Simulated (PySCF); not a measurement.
# C3H6O3S: NMR shifts

What NMR shifts should C3H6O3S (`C=CS(=O)(=O)OC`) show?

Computed with PySCF 2.14.0, with density-fitted response routines of our own, on a single molecule in the gas phase. Atoms are numbered from 0 throughout.

### 1 Starting geometry

13 atoms, charge 0, multiplicity 1; geometry from: GFN2-xTB.

Bonds of the start (Å): C0–C1 1.31, C1–S2 1.79, S2–O3 1.43, S2–O4 1.42, S2–O5 1.61, O5–C6 1.41, C0–H7 1.08, C0–H8 1.08, C1–H9 1.07, C6–H10 1.09, C6–H11 1.09, C6–H12 1.09.

### 2 Shielding tensors: PBE0/pcSseg-1

What the job is given:

```
{"job": {"kind": "nmr", "xc": "PBE0", "basis": "pcSseg-1"}, "charge": 0, "multiplicity": 1}
C     -2.270914     0.571369     0.128282
C     -1.264410    -0.265530     0.039833
S     -0.039207    -0.017170    -1.238657
O      0.403208    -1.292858    -1.715089
O     -0.501431     0.961632    -2.162677
O      1.159037     0.670416    -0.402857
C      2.067188    -0.186620     0.254897
H     -3.044633     0.490663     0.875463
H     -2.339608     1.380232    -0.580059
H     -1.083251    -1.118891     0.667276
H      3.049616     0.283873     0.220677
H      1.764135    -0.328432     1.295906
H      2.095884    -1.148198    -0.261971
```

Level: GIAO PBE0/pcSseg-1 NMR shielding, non-relativistic, gas phase.

Command:

```sh
OMP_NUM_THREADS=1 python probes_run.py task.json out
```

One launch serves the whole session: the jobs run in the order shown.

What will the session give for the following? 13C shifts against TMS (PBE0/pcSseg-1); 1H shifts against TMS (PBE0/pcSseg-1, means over atoms taken as alike); 33S shifts against CS2 (PBE0/pcSseg-1); 17O shifts against H2O (PBE0/pcSseg-1, means over atoms taken as alike). Wanted: 13C shifts against TMS; 1H shifts against TMS; 33S shifts against CS2; 17O shifts against H2O.

As calculated:

| quantity | value |
| --- | --- |
| 13C shifts against TMS (PBE0/pcSseg-1) | 144.5, 136.2, 54.6 ppm |
| 1H shifts against TMS (PBE0/pcSseg-1, means over atoms taken as alike) | 6.71, 6.49, 6.46, 4.03 ppm |
| 33S shifts against CS2 (PBE0/pcSseg-1) | 309 ppm |
| 17O shifts against H2O (PBE0/pcSseg-1, means over atoms taken as alike) | 205.1, 177.3 ppm |
| measured, and computed on the same scale | H9 δ 6.57, 6.49; H7 δ 6.22, 6.46; H8 δ 6.43, 6.71 ppm |

What this shows: The most deshielded carbon is C1 (alkene CH), at 144.5 ppm: an sp2 carbon of a C=C bond. At PBE0/pcSseg-1: The widest tensor belongs to S2: span 336 ppm, with a paramagnetic part of -858 ppm. Against the measured 1H shifts the unscaled results are off by 0.20 ppm on average (signed mean +0.15, 3 signals). Vibration, temperature and solvent are missing from the calculation, and it holds one conformer, so part of the miss against the measured shifts is not the functional's.

**Sources of the measured values.**

From Pretsch, Buehlmann, Badertscher, Structure Determination of Organic Compounds, 4th ed. (2009), for a solution: 1H shift of H9 against TMS 6.57 ppm; 1H shift of H7 against TMS 6.22 ppm; 1H shift of H8 against TMS 6.43 ppm.

Time and hardware: the PBE0/pcSseg-1 NMR shielding run behind this (13 atoms in its input) took 21 s (wall time) on one thread of Intel Xeon at 2.3 GHz, with a peak memory of 0.87 GiB. The host was shared with other jobs.
